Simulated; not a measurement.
# AsH₄ (doublet): from Hartree-Fock to the top rungs, aug-cc-pVDZ

How much of the correlation energy of AsH₄ (doublet) does each wave-function method recover here?

The runs use an electronic-structure code, Gaussian basis; aug-cc-pVDZ, core rule «outside noble gas», up to 14 orbitals frozen.

To be run: UHF; CCSD(T) on ROHF; CCSD(T) on UHF; BCCD(T) on ROHF; CISD as a restricted active space (open shells left free, so some higher excitations enter); CCSDT(Q) on ROHF; CCSDT(Q) on UHF; CASSCF and MRCISD+Q, 9 electrons in 8 orbitals; CASSCF and NEVPT2, 9 electrons in 8 orbitals.

25 further runs of the same task are left out: 2 for a known fault of the program, 6 that didn't finish, 17 set aside as unsound or not needed. Runs told in other sessions of the task aren't counted.

## Step 1: The geometry

The geometry is a PBE0/def2-TZVPD stationary point (not a proven minimum) of the parent state, kept for this charge and spin. No spin-orbit coupling is included. The filled d shell of As may be among the frozen orbitals whatever the setting's name suggests.

5 atoms, charge 0, spin multiplicity 2.

Atoms are counted from 1 here; the program's logs count them from 0.

Bond lengths: As1–H2 1.669 Å, As1–H3 1.669 Å, As1–H4 1.669 Å, As1–H5 1.669 Å. Angles: H2–As1–H3 93.8°, H2–As1–H4 93.8°, H2–As1–H5 150.3°, H3–As1–H4 150.3°, H3–As1–H5 93.8°, H4–As1–H5 93.8°.

Coordinates:

```xyz
5
AsH4
As    0.00000    0.00000    0.00000
H     0.27035    0.98080    1.32282
H    -0.95755   -1.06993    0.85045
H     0.15702    1.24839   -1.09626
H     0.53017   -1.15926   -1.07701
```

In the tables R marks a restricted open-shell determinant and U an unrestricted one; 'valence' is the active space of 9 electrons in 8 orbitals; energies count from the table's Hartree-Fock row.

## Step 2: UHF

in.yaml

```yaml
crystal:
  periodic: [false, false, false]
  atoms:
    - {symbol: As, position_ang: [0.000000, 0.000000, 0.000000]}
    - {symbol: H, position_ang: [0.270354, 0.980803, 1.322816]}
    - {symbol: H, position_ang: [-0.957546, -1.069929, 0.850450]}
    - {symbol: H, position_ang: [0.157024, 1.248386, -1.096259]}
    - {symbol: H, position_ang: [0.530168, -1.159260, -1.077008]}
basis:
  gaussian: {orbitals: aug-cc-pVDZ}
magnetization: {spin_polarized: true, initial_magnetization: 1}
hamiltonian: {xc: hf}
output: {orbitals: {seedname: orbitals}}
```

Started as:

```
dft run in.yaml --threads 1 --pin off --events-out ev --progress --plain --max-ram 2393MiB
```

Log:

```text
Functional definition: HF
  name "HF"
  cite "Fock, Z. Phys. 61, 126 (1930) doi:10.1007/BF01340294"
  parent pbe
  exchange = exact_x
  correlation = 0
758 factors; integrals over basis functions are off by at most 9.3e-4 eV
mean field evaluation 1: about -60852.9895 eV, gradient 6.5e0 eV
mean field evaluation 2: about -60852.9901 eV, gradient 6.5e0 eV
mean field evaluation 4: about -60853.5716 eV, gradient 7.0e-1 eV
mean field evaluation 8: about -60853.5957 eV, gradient 1.4e-2 eV
mean field evaluation 16: about -60848.2977 eV, gradient 1.5e1 eV
mean field evaluation 32: about -60850.3335 eV, gradient 8.1e0 eV
mean field evaluation 64: about -60853.5957 eV, gradient 5.5e-5 eV
mean field -60853.59567881 eV, -2236.3283931478 hartree, gradient 5.7e-6 eV, S^2 0.759514; 1 other end points of the search recorded, 0 dependent functions left out
reference -60853.59567881 eV, -2236.3283931478 hartree; 19, 18 occupied and 53, 54 virtual orbitals, 758 factors
Total energy: -60853.59567881 eV, -2236.3283931478 hartree
```

Wall time 2.8 s (1 thread of Arm Neoverse V1, shared host).

From the report: ⟨S²⟩ of the determinant 0.760 (pure doublet: 0.75).

## Step 3: CCSD(T) on ROHF

Changes to in.yaml since step 2:

```diff
@@ -10,4 +10,4 @@
   gaussian: {orbitals: aug-cc-pVDZ}
-magnetization: {spin_polarized: true, initial_magnetization: 1}
-hamiltonian: {xc: hf}
-output: {orbitals: {seedname: orbitals}}
+magnetization: {spin_polarized: false, initial_magnetization: 1}
+correlation: {method: ccsd_t, electrons: outside_noble_gas}
+output: {forces: true}
```

Same command.

Log:

```text
Functional definition: HF
  name "HF"
  cite "Fock, Z. Phys. 61, 126 (1930) doi:10.1007/BF01340294"
  parent pbe
  exchange = exact_x
  correlation = 0
758 factors; integrals over basis functions are off by at most 9.3e-4 eV
mean field evaluation 1: about -60852.9768 eV, gradient 8.2e0 eV
mean field evaluation 2: about -60852.9774 eV, gradient 8.2e0 eV
mean field evaluation 4: about -60853.5121 eV, gradient 6.5e-1 eV
mean field evaluation 8: about -60853.5214 eV, gradient 2.4e-3 eV
mean field evaluation 16: about -60852.6971 eV, gradient 4.9e0 eV
mean field evaluation 32: about -60852.0002 eV, gradient 7.1e-4 eV
mean field evaluation 64: about -60852.0002 eV, gradient 7.5e-4 eV
mean field -60853.52139599 eV, -2236.3256633044 hartree, gradient 1.8e-6 eV, S^2 0.750000; 3 other end points of the search recorded, 0 dependent functions left out
determinant -60853.52139599 eV, -2236.3256633044 hartree, with singles and doubles -60858.67654556 eV, -2236.5151115569 hartree
determinant -60852.00015080 eV, -2236.2697585748 hartree, with singles and doubles -60857.42987457 eV, -2236.4692972429 hartree
14 core orbitals not correlated: weight in the atoms' cores, before any rotation towards them, 1.000 or more for the frozen orbitals, at most 0.000 for the correlated occupied ones
reference -60853.52139599 eV, -2236.3256633044 hartree; 5, 4 occupied and 53, 54 virtual orbitals, 758 factors
second order -4.12355859 eV of doubles, -0.04346199 eV of singles
cycle   1  -5.11684931 eV  change   -1.7e-1 eV  update   1.8e-2
cycle   2  -5.12294969 eV  change   -6.1e-3 eV  update   5.1e-3
cycle   3  -5.12497853 eV  change   -2.0e-3 eV  update   1.9e-3
cycle   4  -5.12546572 eV  change   -4.9e-4 eV  update   6.3e-4
cycle   5  -5.12547034 eV  change   -4.6e-6 eV  update   2.6e-4
cycle   6  -5.12553257 eV  change   -6.2e-5 eV  update   1.2e-4
cycle   7  -5.12555534 eV  change   -2.3e-5 eV  update   5.2e-5
cycle   8  -5.12554765 eV  change    7.7e-6 eV  update   2.2e-5
cycle   9  -5.12554227 eV  change    5.4e-6 eV  update   8.7e-6
cycle  10  -5.12554141 eV  change    8.6e-7 eV  update   2.9e-6
cycle  11  -5.12554129 eV  change    1.2e-7 eV  update   8.4e-7
cycle  12  -5.12554113 eV  change    1.6e-7 eV  update   2.6e-7
perturbative correction -0.16813453 eV, -0.0061788300 hartree
the calculation of the forces begins
Total energy: -60858.81507165 eV, -2236.5202022968 hartree
Atom 0 at     0.000000     0.000000     0.000000 Å, force     0.000002    -0.000000     0.000001 eV/Å
Atom 1 at     0.270354     0.980803     1.322816 Å, force    -0.132117    -0.936583    -1.191009 eV/Å
Atom 2 at    -0.957546    -1.069929     0.850450 Å, force     0.769779     1.019286    -0.825618 eV/Å
Atom 3 at     0.157024     1.248386    -1.096259 Å, force    -0.264458    -1.131935     0.980781 eV/Å
Atom 4 at     0.530168    -1.159260    -1.077008 Å, force    -0.373205     1.049232     1.035845 eV/Å
Dipole moment:    -0.000000     0.000000    -0.000000 e Å
```

Run time: 15 s. Hardware: 1 thread of Arm Neoverse V1, shared host; peak memory 0.34 GiB.

From the report: correlation -5.2937 eV; T1 0.016; largest double amplitude 0.04.

## Step 4: CCSD(T) on UHF

Changes to in.yaml since step 3:

```diff
@@ -10,3 +10,3 @@
   gaussian: {orbitals: aug-cc-pVDZ}
-magnetization: {spin_polarized: false, initial_magnetization: 1}
+magnetization: {spin_polarized: true, initial_magnetization: 1}
 correlation: {method: ccsd_t, electrons: outside_noble_gas}
```

The command is unchanged.

Log:

```text
Functional definition: HF
  name "HF"
  cite "Fock, Z. Phys. 61, 126 (1930) doi:10.1007/BF01340294"
  parent pbe
  exchange = exact_x
  correlation = 0
758 factors; integrals over basis functions are off by at most 9.3e-4 eV
mean field evaluation 1: about -60852.9895 eV, gradient 6.5e0 eV
mean field evaluation 2: about -60852.9901 eV, gradient 6.5e0 eV
mean field evaluation 4: about -60853.5716 eV, gradient 7.0e-1 eV
mean field evaluation 8: about -60853.5957 eV, gradient 1.4e-2 eV
mean field evaluation 16: about -60853.5907 eV, gradient 2.8e-1 eV
mean field evaluation 32: about -60853.5888 eV, gradient 1.9e-1 eV
mean field evaluation 64: about -60848.3877 eV, gradient 6.3e0 eV
mean field evaluation 96: about -60852.2160 eV, gradient 1.2e-1 eV
mean field -60853.59567881 eV, -2236.3283931478 hartree, gradient 3.8e-6 eV, S^2 0.759514; 4 other end points of the search recorded, 0 dependent functions left out
determinant -60853.59567881 eV, -2236.3283931478 hartree, with singles and doubles -60858.67576797 eV, -2236.5150829809 hartree
determinant -60852.21655017 eV, -2236.2777111048 hartree, with singles and doubles -60857.42192364 eV, -2236.4690050515 hartree
14 core orbitals not correlated: weight in the atoms' cores, before any rotation towards them, 1.000 or more for the frozen orbitals, at most 0.000 for the correlated occupied ones
reference -60853.59567881 eV, -2236.3283931478 hartree; 5, 4 occupied and 53, 54 virtual orbitals, 758 factors
second order -4.07449779 eV of doubles, -0.00000000 eV of singles
cycle   1  -5.04422545 eV  change   -1.6e-1 eV  update   1.9e-2
cycle   2  -5.05115998 eV  change   -6.9e-3 eV  update   5.5e-3
cycle   3  -5.05375949 eV  change   -2.6e-3 eV  update   2.1e-3
cycle   4  -5.05444265 eV  change   -6.8e-4 eV  update   7.0e-4
cycle   5  -5.05447528 eV  change   -3.3e-5 eV  update   3.0e-4
cycle   6  -5.05454548 eV  change   -7.0e-5 eV  update   1.4e-4
cycle   7  -5.05456337 eV  change   -1.8e-5 eV  update   6.3e-5
cycle   8  -5.05455434 eV  change    9.0e-6 eV  update   2.6e-5
cycle   9  -5.05455043 eV  change    3.9e-6 eV  update   9.6e-6
cycle  10  -5.05454987 eV  change    5.5e-7 eV  update   3.1e-6
cycle  11  -5.05454975 eV  change    1.2e-7 eV  update   9.3e-7
cycle  12  -5.05454953 eV  change    2.2e-7 eV  update   2.9e-7
cycle  13  -5.05454942 eV  change    1.0e-7 eV  update   1.0e-7
perturbative correction -0.16543013 eV, -0.0060794451 hartree
the calculation of the forces begins
Total energy: -60858.81565837 eV, -2236.5202238581 hartree
Atom 0 at     0.000000     0.000000     0.000000 Å, force     0.000001    -0.000000     0.000000 eV/Å
Atom 1 at     0.270354     0.980803     1.322816 Å, force    -0.132297    -0.936466    -1.190973 eV/Å
Atom 2 at    -0.957546    -1.069929     0.850450 Å, force     0.769908     1.019163    -0.825494 eV/Å
Atom 3 at     0.157024     1.248386    -1.096259 Å, force    -0.264247    -1.131888     0.980762 eV/Å
Atom 4 at     0.530168    -1.159260    -1.077008 Å, force    -0.373365     1.049192     1.035704 eV/Å
Dipole moment:    -0.000000     0.000000    -0.000000 e Å
```

Wall time 16 s (1 thread of Arm Neoverse V1, shared host); peak memory 0.34 GiB.

From the report: ⟨S²⟩ of the determinant 0.760 (pure doublet: 0.75); correlation -5.2200 eV; T1 0.014; largest double amplitude 0.04.

## Step 5: BCCD(T) on ROHF

Changes to in.yaml since step 4:

```diff
@@ -10,4 +10,3 @@
   gaussian: {orbitals: aug-cc-pVDZ}
-magnetization: {spin_polarized: true, initial_magnetization: 1}
-correlation: {method: ccsd_t, electrons: outside_noble_gas}
-output: {forces: true}
+magnetization: {spin_polarized: false, initial_magnetization: 1}
+correlation: {method: bccd_t, electrons: outside_noble_gas}
```

Launched as before.

Log:

```text
Functional definition: HF
  name "HF"
  cite "Fock, Z. Phys. 61, 126 (1930) doi:10.1007/BF01340294"
  parent pbe
  exchange = exact_x
  correlation = 0
758 factors; integrals over basis functions are off by at most 9.3e-4 eV
mean field evaluation 1: about -60852.9768 eV, gradient 8.2e0 eV
mean field evaluation 2: about -60852.9774 eV, gradient 8.2e0 eV
mean field evaluation 4: about -60853.5121 eV, gradient 6.5e-1 eV
mean field evaluation 8: about -60853.5214 eV, gradient 2.4e-3 eV
mean field evaluation 16: about -60852.6971 eV, gradient 4.9e0 eV
mean field evaluation 32: about -60852.0002 eV, gradient 7.1e-4 eV
mean field evaluation 64: about -60852.0002 eV, gradient 7.5e-4 eV
mean field -60853.52139599 eV, -2236.3256633044 hartree, gradient 1.8e-6 eV, S^2 0.750000; 3 other end points of the search recorded, 0 dependent functions left out
determinant -60853.52139599 eV, -2236.3256633044 hartree, with singles and doubles -60858.67654556 eV, -2236.5151115569 hartree
determinant -60852.00015080 eV, -2236.2697585748 hartree, with singles and doubles -60857.42987457 eV, -2236.4692972429 hartree
14 core orbitals not correlated: weight in the atoms' cores, before any rotation towards them, 1.000 or more for the frozen orbitals, at most 0.000 for the correlated occupied ones
reference -60853.52139599 eV, -2236.3256633044 hartree; 5, 4 occupied and 53, 54 virtual orbitals, 758 factors
second order -4.12355859 eV of doubles, -0.04346199 eV of singles
cycle   1  -5.11724489 eV  change   -1.7e-1 eV  update   1.8e-2
cycle   2  -5.12167577 eV  change   -4.4e-3 eV  update   5.2e-3
cycle   3  -5.12255515 eV  change   -8.8e-4 eV  update   2.0e-3
cycle   4  -5.12265906 eV  change   -1.0e-4 eV  update   6.9e-4
cycle   5  -5.12252210 eV  change    1.4e-4 eV  update   2.9e-4
cycle   6  -5.12254230 eV  change   -2.0e-5 eV  update   1.4e-4
cycle   7  -5.12255447 eV  change   -1.2e-5 eV  update   6.4e-5
cycle   8  -5.12253970 eV  change    1.5e-5 eV  update   2.7e-5
cycle   9  -5.12253097 eV  change    8.7e-6 eV  update   9.9e-6
perturbative correction -0.17158598 eV, -0.0063056683 hartree
Total energy: -60858.81551293 eV, -2236.5202185135 hartree
```

It took 7 s on 1 thread of Arm Neoverse V1, shared host; peak memory 0.29 GiB.

From the report: correlation -5.2941 eV; largest double amplitude 0.04.

## Step 6: CISD as a restricted active space (open shells left free, so some higher excitations enter)

Changes to in.yaml since step 5:

```diff
@@ -11,2 +11,2 @@
 magnetization: {spin_polarized: false, initial_magnetization: 1}
-correlation: {method: bccd_t, electrons: outside_noble_gas}
+correlation: {active_space: {ras: {orbitals: [4, 1, 53], electrons: 9, max_holes: 2, max_particles: 2}, fixed_orbitals: true}}
```

Launched as before.

Log:

```text
Functional definition: HF
  name "HF"
  cite "Fock, Z. Phys. 61, 126 (1930) doi:10.1007/BF01340294"
  parent pbe
  exchange = exact_x
  correlation = 0
758 factors; integrals over basis functions are off by at most 9.3e-4 eV
mean field evaluation 1: about -60852.9768 eV, gradient 8.2e0 eV
mean field evaluation 2: about -60852.9774 eV, gradient 8.2e0 eV
mean field evaluation 4: about -60853.5121 eV, gradient 6.5e-1 eV
mean field evaluation 8: about -60853.5214 eV, gradient 2.4e-3 eV
mean field evaluation 16: about -60853.5094 eV, gradient 3.9e-1 eV
mean field -60853.52139599 eV, -2236.3256633044 hartree, gradient 1.8e-6 eV, S^2 0.750000; 2 other end points of the search recorded, 0 dependent functions left out
reference -60853.52139599 eV, -2236.3256633044 hartree; 19, 18 occupied and 53, 54 virtual orbitals, 758 factors
state -60858.30035391 eV, -2236.5012867685 hartree
Total energy: -60858.30035391 eV, -2236.5012867685 hartree
```

Run time: 4.4 s. Hardware: 1 thread of Arm Neoverse V1, shared host.

From the report: 30,790 determinants.

## Step 7: CCSDT(Q) on ROHF

Changes to in.yaml since step 6:

```diff
@@ -11,2 +11,2 @@
 magnetization: {spin_polarized: false, initial_magnetization: 1}
-correlation: {active_space: {ras: {orbitals: [4, 1, 53], electrons: 9, max_holes: 2, max_particles: 2}, fixed_orbitals: true}}
+correlation: {method: ccsdt_q, electrons: outside_noble_gas}
```

Launched as before.

Log:

```text
Functional definition: HF
  name "HF"
  cite "Fock, Z. Phys. 61, 126 (1930) doi:10.1007/BF01340294"
  parent pbe
  exchange = exact_x
  correlation = 0
1262 factors; integrals over basis functions are off by at most 2.3e-7 eV
mean field evaluation 1: about -60852.9769 eV, gradient 8.2e0 eV
mean field evaluation 2: about -60852.9774 eV, gradient 8.2e0 eV
mean field evaluation 4: about -60853.5149 eV, gradient 6.5e-1 eV
mean field evaluation 8: about -60853.5215 eV, gradient 2.4e-3 eV
mean field evaluation 16: about -60852.6890 eV, gradient 5.2e0 eV
mean field evaluation 32: about -60852.0002 eV, gradient 2.2e-3 eV
mean field -60853.52145350 eV, -2236.3256654178 hartree, gradient 1.8e-6 eV, S^2 0.750000; 3 other end points of the search recorded, 0 dependent functions left out
mean field evaluation 64: about -60852.9896 eV, gradient 6.5e0 eV
determinant -60853.52145350 eV, -2236.3256654178 hartree, with singles and doubles -60858.67660752 eV, -2236.5151138338 hartree
determinant -60852.00020948 eV, -2236.2697607314 hartree, with singles and doubles -60857.42994493 eV, -2236.4692998286 hartree
14 core orbitals not correlated: weight in the atoms' cores, before any rotation towards them, 1.000 or more for the frozen orbitals, at most 0.000 for the correlated occupied ones
reference -60853.52145350 eV, -2236.3256654178 hartree; 5, 4 occupied and 53, 54 virtual orbitals, 1262 factors
second order -4.12357659 eV of doubles, -0.04346201 eV of singles
cycle   1  -4.84077118 eV  change   -6.7e-1 eV  update   7.7e-2
cycle   2  -5.28066132 eV  change   -4.4e-1 eV  update   3.6e-2
cycle   3  -5.32559424 eV  change   -4.5e-2 eV  update   1.3e-2
cycle   4  -5.32727146 eV  change   -1.7e-3 eV  update   6.2e-3
cycle   5  -5.32999203 eV  change   -2.7e-3 eV  update   2.3e-3
cycle   6  -5.32884963 eV  change    1.1e-3 eV  update   1.1e-3
cycle   7  -5.32893262 eV  change   -8.3e-5 eV  update   4.0e-4
cycle   8  -5.32930507 eV  change   -3.7e-4 eV  update   1.8e-4
cycle   9  -5.32924441 eV  change    6.1e-5 eV  update   8.0e-5
cycle  10  -5.32918033 eV  change    6.4e-5 eV  update   3.8e-5
cycle  11  -5.32919635 eV  change   -1.6e-5 eV  update   2.0e-5
cycle  12  -5.32922178 eV  change   -2.5e-5 eV  update   1.1e-5
cycle  13  -5.32923514 eV  change   -1.3e-5 eV  update   4.5e-6
cycle  14  -5.32923309 eV  change    2.1e-6 eV  update   2.1e-6
cycle  15  -5.32923048 eV  change    2.6e-6 eV  update   8.3e-7
cycle  16  -5.32923030 eV  change    1.8e-7 eV  update   3.0e-7
perturbative correction -0.00732265 eV, -0.0002691025 hartree
Total energy: -60858.85800645 eV, -2236.5217801216 hartree
```

It took 96 s on 1 thread of Arm Neoverse V1, shared host; peak memory 0.87 GiB.

From the report: correlation -5.3366 eV; T1 0.016; largest double amplitude 0.04.

## Step 8: CCSDT(Q) on UHF

Changes to in.yaml since step 7:

```diff
@@ -10,3 +10,3 @@
   gaussian: {orbitals: aug-cc-pVDZ}
-magnetization: {spin_polarized: false, initial_magnetization: 1}
+magnetization: {spin_polarized: true, initial_magnetization: 1}
 correlation: {method: ccsdt_q, electrons: outside_noble_gas}
```

Same command.

Log:

```text
Functional definition: HF
  name "HF"
  cite "Fock, Z. Phys. 61, 126 (1930) doi:10.1007/BF01340294"
  parent pbe
  exchange = exact_x
  correlation = 0
1262 factors; integrals over basis functions are off by at most 2.3e-7 eV
mean field evaluation 1: about -60852.9896 eV, gradient 6.5e0 eV
mean field evaluation 2: about -60852.9901 eV, gradient 6.5e0 eV
mean field evaluation 4: about -60853.5731 eV, gradient 7.0e-1 eV
mean field evaluation 8: about -60853.5957 eV, gradient 1.4e-2 eV
mean field evaluation 16: about -60853.5909 eV, gradient 2.8e-1 eV
mean field evaluation 32: about -60853.5889 eV, gradient 1.9e-1 eV
mean field evaluation 64: about -60848.3878 eV, gradient 6.3e0 eV
mean field evaluation 96: about -60852.2166 eV, gradient 3.1e-3 eV
mean field -60853.59573636 eV, -2236.3283952626 hartree, gradient 3.9e-6 eV, S^2 0.759514; 4 other end points of the search recorded, 0 dependent functions left out
determinant -60853.59573636 eV, -2236.3283952626 hartree, with singles and doubles -60858.67582942 eV, -2236.5150852391 hartree
determinant -60852.21660950 eV, -2236.2777132852 hartree, with singles and doubles -60857.42198681 eV, -2236.4690073731 hartree
14 core orbitals not correlated: weight in the atoms' cores, before any rotation towards them, 1.000 or more for the frozen orbitals, at most 0.000 for the correlated occupied ones
reference -60853.59573636 eV, -2236.3283952626 hartree; 5, 4 occupied and 53, 54 virtual orbitals, 1262 factors
second order -4.07451572 eV of doubles, -0.00000000 eV of singles
cycle   1  -4.75782983 eV  change   -6.8e-1 eV  update   7.8e-2
cycle   2  -5.20619286 eV  change   -4.5e-1 eV  update   3.7e-2
cycle   3  -5.25183752 eV  change   -4.6e-2 eV  update   1.3e-2
cycle   4  -5.25429406 eV  change   -2.5e-3 eV  update   6.4e-3
cycle   5  -5.25698508 eV  change   -2.7e-3 eV  update   2.4e-3
cycle   6  -5.25588889 eV  change    1.1e-3 eV  update   1.1e-3
cycle   7  -5.25596975 eV  change   -8.1e-5 eV  update   3.9e-4
cycle   8  -5.25630205 eV  change   -3.3e-4 eV  update   1.7e-4
cycle   9  -5.25623738 eV  change    6.5e-5 eV  update   6.6e-5
cycle  10  -5.25617858 eV  change    5.9e-5 eV  update   2.7e-5
cycle  11  -5.25618790 eV  change   -9.3e-6 eV  update   1.2e-5
cycle  12  -5.25620255 eV  change   -1.5e-5 eV  update   6.7e-6
cycle  13  -5.25621119 eV  change   -8.6e-6 eV  update   3.0e-6
cycle  14  -5.25621016 eV  change    1.0e-6 eV  update   1.7e-6
cycle  15  -5.25620816 eV  change    2.0e-6 eV  update   8.0e-7
cycle  16  -5.25620813 eV  change    2.5e-8 eV  update   3.3e-7
perturbative correction -0.00739624 eV, -0.0002718067 hartree
Total energy: -60858.85934073 eV, -2236.5218291553 hartree
```

It took 86 s on 1 thread of Arm Neoverse V1, shared host; peak memory 0.74 GiB.

From the report: ⟨S²⟩ of the determinant 0.760 (pure doublet: 0.75); correlation -5.2636 eV; T1 0.014; largest double amplitude 0.04.

(Part 1 of 2 ends here.)
